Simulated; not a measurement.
# AlInSb2: rattled cells, part 2 of 2

This session takes AlInSb2 and sets out to see what random moves of the atoms cost.

DFT PBEsol, scalar-relativistic, plane waves, PAW.

### 7 Point rms move = 0.047 Å

Contents of input.yaml:

```yaml
crystal:
  lattice:
    - [4.6949796577, -0.0861327731, -0.119207048]
    - [-0.0861327731, 4.601162864, 0.2547503654]
    - [-0.1679530945, 0.3589226721, 6.4201396565]
  atoms:
    - { symbol: Al, position: [-0.0045551893, -0.0082521254, 0.0011671401] }
    - { symbol: In, position: [0.5065891627, 0.4979530887, 0.4970176089] }
    - { symbol: Sb, position: [-0.0032419963, 0.4947864356, 0.2340529573] }
    - { symbol: Sb, position: [0.5012080229, 0.0155126011, 0.7677622936] }
basis:
  ecutwfc: 420
kpoints:
  mp_grid: { grid: [8, 8, 6] }
hamiltonian:
  xc: pbesol
scf:
  occupations: { method: gaussian, width: 0.03 }
output:
  forces: true
  stress: true
  eigenvalues: true
```

Command:

```
$ dft run input.yaml --threads 2 --pin off --max-ram 5120MiB --backend cpu --events-out ev --progress --plain --runs-dir out
```

The log of the run:

```text
[... 36 lines left out ...]
SCF 1 converged in 7 iterations: F = -18866.015461 eV  dr2 = 3.04e-8
SCF converged after 7 iterations
Free energy (F): -18866.015461 eV
Harris-Foulkes:  -18866.015461 eV  (|F-HF|=9.03e-9)
Internal energy: -18866.015461 eV  (E = F + TS)
E sigma→0 (E₀):  -18866.015461 eV
Fermi energy:    5.737436 eV
--- Per-component energies (eV) ---
  E_band       = -514.804594
  E_kinetic    = 677.560578
  E_local      = -5462.691926  (includes V_loc(G=0)·N_el)
  E_nonlocal   = 1108.245686
  E_hartree    = 2389.624583
  E_xc         = -524.873279
  E_vxc        = -318.509980  (∫ρ·V_xc dr)
  E_paw        = -13540.115200  (= ΣΔE_a)
  E_vpaw       = -1298.660952  (= ΣTr[D̂ρ^β])
  E_aug_tail   = 0.000019  (compensation charges beyond the density's cutoff)
  E_ewald      = -3514.684679
  E_core_change = 0.918756  (= ΣΔE_core)
  E_smearing   = -0.000000  (= −TS)
  E_closure    = 0.000000  (closes the sum)
  Σ components = -18866.015461   (vs F -18866.015461, Δ=0.00e0)
--- Forces (eV/Å), atoms counted from 1 ---
  atom   1  Al     0.28794676     0.74430473    -0.26556716
  atom   2  In     0.04412544     1.07188810    -0.39554877
  atom   3  Sb    -0.02704791    -0.63078967     0.25518807
  atom   4  Sb    -0.30502330    -1.18540591     0.40592834
  max |Σ_I F_I| component: 2.75e-6 eV/Å
--- Stress (GPa, compression-positive) ---
       -4.106484       0.533831       1.640052
        0.533831      -1.003798      -4.973896
        1.640052      -4.973897      -1.558569
  P = ⅓ Tr σ = -2.2230 GPa (-22.230 kbar)
--- Band table (eV; the first three rows and the last of 196) ---
  k-point 0: bands = ["-22.6036", "-22.6007", "-22.5977", "-22.5891", "-22.5827", "-22.5776", "-22.5732", "-22.5684", "-22.5546", "-22.5514", "-8.7147", "-8.6217", "-8.6164", "-8.5837", "-8.5736", "-4.6019", "-2.8526", "0.3083", "3.4645", "3.6924", "5.3265", "5.5469", "5.6143", "5.8608", "6.8366", "7.1221", "8.1282", "8.6758"]
  k-point 1: bands = ["-22.6036", "-22.6007", "-22.5977", "-22.5891", "-22.5827", "-22.5776", "-22.5732", "-22.5684", "-22.5546", "-22.5514", "-8.7149", "-8.6216", "-8.6164", "-8.5836", "-8.5735", "-4.5242", "-3.0528", "0.6065", "3.5480", "3.7573", "4.4628", "5.3369", "5.4050", "6.5521", "6.8664", "7.3668", "8.2101", "9.0223"]
  k-point 2: bands = ["-22.6035", "-22.6007", "-22.5977", "-22.5891", "-22.5826", "-22.5776", "-22.5732", "-22.5685", "-22.5546", "-22.5514", "-8.7153", "-8.6216", "-8.6166", "-8.5835", "-8.5734", "-4.2967", "-3.4848", "1.3199", "3.3922", "3.7924", "3.9656", "4.8275", "4.9774", "6.8620", "7.2947", "7.8977", "8.0976", "9.8153"]
  k-point 195: bands = ["-22.6014", "-22.6011", "-22.5972", "-22.5896", "-22.5832", "-22.5761", "-22.5716", "-22.5691", "-22.5548", "-22.5506", "-8.7117", "-8.6474", "-8.5962", "-8.5927", "-8.5687", "-2.9752", "-2.9501", "0.4216", "0.5065", "2.9475", "3.1046", "3.2509", "3.2872", "8.6199", "8.9544", "9.7052", "9.8175", "10.3502"]
```

Run time: 13 s. Hardware: 2 threads of AMD EPYC 9R45 (Zen 5), shared host; peak memory 0.86 GiB.

### 8 Point rms move = 0.330 Å

Contents of input.yaml:

```yaml
crystal:
  lattice:
    - [4.386805095, -0.1378062807, 0.0285657464]
    - [-0.1378062807, 4.4021344428, -0.1047022611]
    - [0.0402468276, -0.1475170223, 6.352246523]
  atoms:
    - { symbol: Al, position: [-0.0207067422, -0.0075861687, -0.0591839905] }
    - { symbol: In, position: [0.4478787098, 0.5037974824, 0.4906765762] }
    - { symbol: Sb, position: [0.0270032839, 0.54178474, 0.2783715077] }
    - { symbol: Sb, position: [0.5458247485, -0.0379960537, 0.7901359066] }
basis:
  ecutwfc: 420
kpoints:
  mp_grid: { grid: [8, 8, 6] }
hamiltonian:
  xc: pbesol
scf:
  occupations: { method: gaussian, width: 0.03 }
output:
  forces: true
  stress: true
  eigenvalues: true
```

Command:

```
$ dft run input.yaml --threads 2 --pin off --max-ram 5120MiB --backend cpu --events-out ev --progress --plain --runs-dir out
```

The log of the run:

```text
Warning: RAYON_NUM_THREADS=2 ignored (pool sized by the plan → 2); use --threads N
Engine: dft, x86_64-unknown-linux-gnu
Pseudopotentials: kind: paw
Pseudopotential: Al, paw, valence charge 3, recommended cutoff 420 eV (normal), Al.paw
Pseudopotential: In, paw, valence charge 13, recommended cutoff 420 eV (normal), In.paw
Pseudopotential: Sb, paw, valence charge 15, recommended cutoff 420 eV (normal), Sb.paw
Functional definition: PBEsol
  exchange = pbesol_x
  correlation = pbesol_c
Crystal: 4 atoms, lattice volume = 122.478 Å³
Basis set: ecut = 420 eV, 2395 PW (Γ), exchange–correlation on 60×60×90 points (8 copies of the dense FFT grid, shifted against one another)
Bands: 28, of which v1, the nominal top of the filled ones, is band 23 counted from 1 (22 counted from 0)
Symmetry: 1 space group operations
Space group: P1 (ITA 1), of the structure as read, at distance tolerance 5.0e-5 Å
k-points: 196 of 384 (time reversal used)
Non-local potential: Al, projectors of the file, l = 0: 2, l = 1: 2, l = 2: 1
Non-local potential: In, projectors of the file, l = 0: 2, l = 1: 2, l = 2: 2, l = 3: 2
Non-local potential: Sb, projectors of the file, l = 0: 2, l = 1: 2, l = 2: 2, l = 3: 2
PAW form: soft (Blöchl's): semilocal exchange-correlation on the pseudo side does not see the compensation charge
PAW frozen core: Al, regenerated for the run's functional, and the local potential with it (the file was generated under x = pbe(κ = 0.804, μ = 0.2195149727645171), c = pbe(β = 0.06672455060314922))
PAW frozen core: In, regenerated for the run's functional, and the local potential with it (the file was generated under x = pbe(κ = 0.804, μ = 0.2195149727645171), c = pbe(β = 0.06672455060314922))
PAW frozen core: Sb, regenerated for the run's functional, and the local potential with it (the file was generated under x = pbe(κ = 0.804, μ = 0.2195149727645171), c = pbe(β = 0.06672455060314922))
PAW one-centre angular grid: Al, 110 points (default); XC on 64 Gauss nodes
PAW one-centre angular grid: In, 590 points (default); XC on 64 Gauss nodes
PAW one-centre angular grid: Sb, 590 points (default); XC on 64 Gauss nodes
Initial density: superposition of atomic densities (neutral atoms: chi_scale 0, normalization atom), corrected by the library's trained network
Initial wavefunctions: pseudopotential atomic-orbital guess
Functional: x = pbesol(κ = 0.804, μ = 0.12345679012345678), c = pbesol(β = 0.046)
SCF iter   1: F=—  HF=-18862.906663 eV  |F-HF|=—  |Δ(HF+E_count)|=         —  Δρ=3.35e-3  dr2=2.07e-2  ethr=1.77e-3  ⟨swp⟩=7.9  Hψ=27252  notcnv=0
preconditioner: auto → LDOS  [metal: Δε(μ)=0.025 eV  Ē_g=11.407 eV  σ=0.030 eV  W_gap=0.44  n_scr=26 (ndim 8)  ℏωp=17.1 eV  f_vac=0.025  D(μ)=0.84/eV (n_scr^D=2)  β→1.0]
SCF iter   2: F=—  HF=-18862.906550 eV  |F-HF|=—  |Δ(HF+E_count)|=   1.13e-4  Δρ=2.36e-3  dr2=1.42e-2  ethr=4.49e-5  ⟨swp⟩=3.0  Hψ=13142  notcnv=0  defer=188
SCF iter   3: F=—  HF=-18862.901941 eV  |F-HF|=—  |Δ(HF+E_count)|=   4.61e-3  Δρ=4.41e-4  dr2=4.56e-4  ethr=3.10e-5  ⟨swp⟩=2.4  Hψ=10686  notcnv=0  defer=188
SCF iter   4: F=—  HF=-18862.901853 eV  |F-HF|=—  |Δ(HF+E_count)|=   8.77e-5  Δρ=1.41e-4  dr2=3.70e-5  ethr=9.92e-7  ⟨swp⟩=2.0  Hψ=9811  notcnv=0  defer=188
SCF iter   5: F=—  HF=-18862.901874 eV  |F-HF|=—  |Δ(HF+E_count)|=   2.13e-5  Δρ=3.16e-5  dr2=1.87e-6  ethr=8.04e-8  ⟨swp⟩=2.0  Hψ=9848  notcnv=0  defer=188
SCF iter   6: F=-18862.901874 eV  HF=-18862.901874 eV  |F-HF|=2.95e-8  |Δ(HF+E_count)|=   2.17e-7  Δρ=8.32e-6  dr2=9.88e-8  ethr=2.17e-10  ⟨swp⟩=9.2  Hψ=29806  notcnv=0
SCF 1 converged in 6 iterations: F = -18862.901874 eV  dr2 = 9.88e-8
SCF converged after 6 iterations
Free energy (F): -18862.901874 eV
Harris-Foulkes:  -18862.901874 eV  (|F-HF|=2.95e-8)
Internal energy: -18862.901516 eV  (E = F + TS)
E sigma→0 (E₀):  -18862.901695 eV
Entropy (-TS):   -0.000358 eV (-0.089 meV/atom)
Fermi energy:    7.256091 eV
--- Per-component energies (eV) ---
  E_band       = -469.699822
  E_kinetic    = 687.014591
  E_local      = -5346.003400  (includes V_loc(G=0)·N_el)
  E_nonlocal   = 1110.502150
  E_hartree    = 2350.863884
  E_xc         = -529.036469
  E_vxc        = -323.831342  (∫ρ·V_xc dr)
  E_paw        = -13540.636863  (= ΣΔE_a)
  E_vpaw       = -1299.106602  (= ΣTr[D̂ρ^β])
  E_aug_tail   = 0.000019  (compensation charges beyond the density's cutoff)
  E_ewald      = -3596.524183
  E_core_change = 0.918756  (= ΣΔE_core)
  E_smearing   = -0.000358  (= −TS)
  E_closure    = 0.000000  (closes the sum)
  Σ components = -18862.901874   (vs F -18862.901874, Δ=0.00e0)
--- Forces (eV/Å), atoms counted from 1 ---
  atom   1  Al     6.84037812     0.52853294     5.17601741
  atom   2  In     5.20038306    -1.34726569     3.12183030
  atom   3  Sb    -5.31545531     0.13139473    -4.79967227
  atom   4  Sb    -6.72532601     0.68734969    -3.49814901
  max |Σ_I F_I| component: 2.64e-5 eV/Å
--- Stress (GPa, compression-positive) ---
       25.782673      -0.151459      15.651061
       -0.151460      -1.939510       0.959462
       15.651062       0.959462       7.716069
  P = ⅓ Tr σ = 10.5197 GPa (105.197 kbar)
--- Band table (eV; the first three rows and the last of 196) ---
  k-point 0: bands = ["-21.8497", "-21.7345", "-21.6958", "-21.5939", "-21.5898", "-21.4865", "-21.3757", "-21.3437", "-21.2443", "-21.2402", "-8.1295", "-7.8464", "-7.8105", "-7.6818", "-7.6484", "-4.1532", "-2.2061", "1.3988", "4.2077", "4.9879", "5.9663", "6.9995", "7.1684", "7.6397", "7.9647", "9.2469", "9.8898", "9.9381"]
  k-point 1: bands = ["-21.8497", "-21.7345", "-21.6958", "-21.5939", "-21.5898", "-21.4865", "-21.3757", "-21.3437", "-21.2443", "-21.2402", "-8.1297", "-7.8462", "-7.8105", "-7.6818", "-7.6484", "-4.0867", "-2.3879", "1.6975", "4.2540", "5.0441", "5.6342", "6.6162", "6.9940", "7.4742", "8.6676", "9.1070", "9.8020", "10.5349"]
  k-point 2: bands = ["-21.8497", "-21.7345", "-21.6958", "-21.5939", "-21.5898", "-21.4865", "-21.3757", "-21.3437", "-21.2443", "-21.2402", "-8.1300", "-7.8457", "-7.8107", "-7.6819", "-7.6483", "-3.9128", "-2.7589", "2.4158", "4.2617", "4.7744", "5.3999", "6.1507", "6.5781", "7.5293", "8.8495", "9.3940", "10.0968", "11.3952"]
  k-point 195: bands = ["-21.8463", "-21.7345", "-21.6965", "-21.5946", "-21.5873", "-21.4878", "-21.3746", "-21.3445", "-21.2423", "-21.2404", "-8.1231", "-7.8583", "-7.7764", "-7.6828", "-7.6507", "-2.5912", "-1.6850", "1.0420", "1.3870", "3.8120", "4.2608", "4.4168", "4.6065", "9.1224", "9.9337", "10.0987", "11.2315", "11.8272"]
```

Wall time 11 s (2 threads of AMD EPYC 9R45 (Zen 5), shared host); peak memory 0.81 GiB.

### 9 Results of the scan

All points in order; energies are free energies above the reference cell:

| rms move (Å) | ΔE (meV/atom) | largest force (eV/Å) | shortest distance (Å) | pressure (GPa) | gap on the mesh (eV) |
| --- | --- | --- | --- | --- | --- |
| 0.000 | 0.0 | 0.01 | 2.70 | -0.7 | 0.39 |
| 0.047 | 117.6 | 1.29 | 2.59 | -2.2 | 0.25 |
| 0.050 | 16.4 | 0.88 | 2.63 | -0.5 | 0.26 |
| 0.181 | 161.4 | 2.76 | 2.46 | 0.6 | 0.00 |
| 0.329 | 661.1 | 9.08 | 2.24 | 6.4 | 0.00 |
| 0.330 | 896.0 | 8.59 | 2.13 | 10.5 | 0.00 |

Where the gap reads zero, the mesh chosen for the insulator is on the coarse side.

### 10 Summary of results

This closing draws on all 2 parts.

| quantity | value |
| --- | --- |
| costliest cell | 896.0 meV/atom at an rms move of 0.330 Å |

In words: The cost runs from 16.4 to 896.0 meV/atom. Energy over the square of the rms move lies between 4.9 and 52.6 eV/Å² per atom; a harmonic solid under isotropic random moves would keep it roughly constant, while strain and close contacts change it. The gap on the mesh, 0.39 eV at the start, reads zero at rms move = 0.181. These runs have no spin-orbit coupling; with Sb it would split and shift bands.
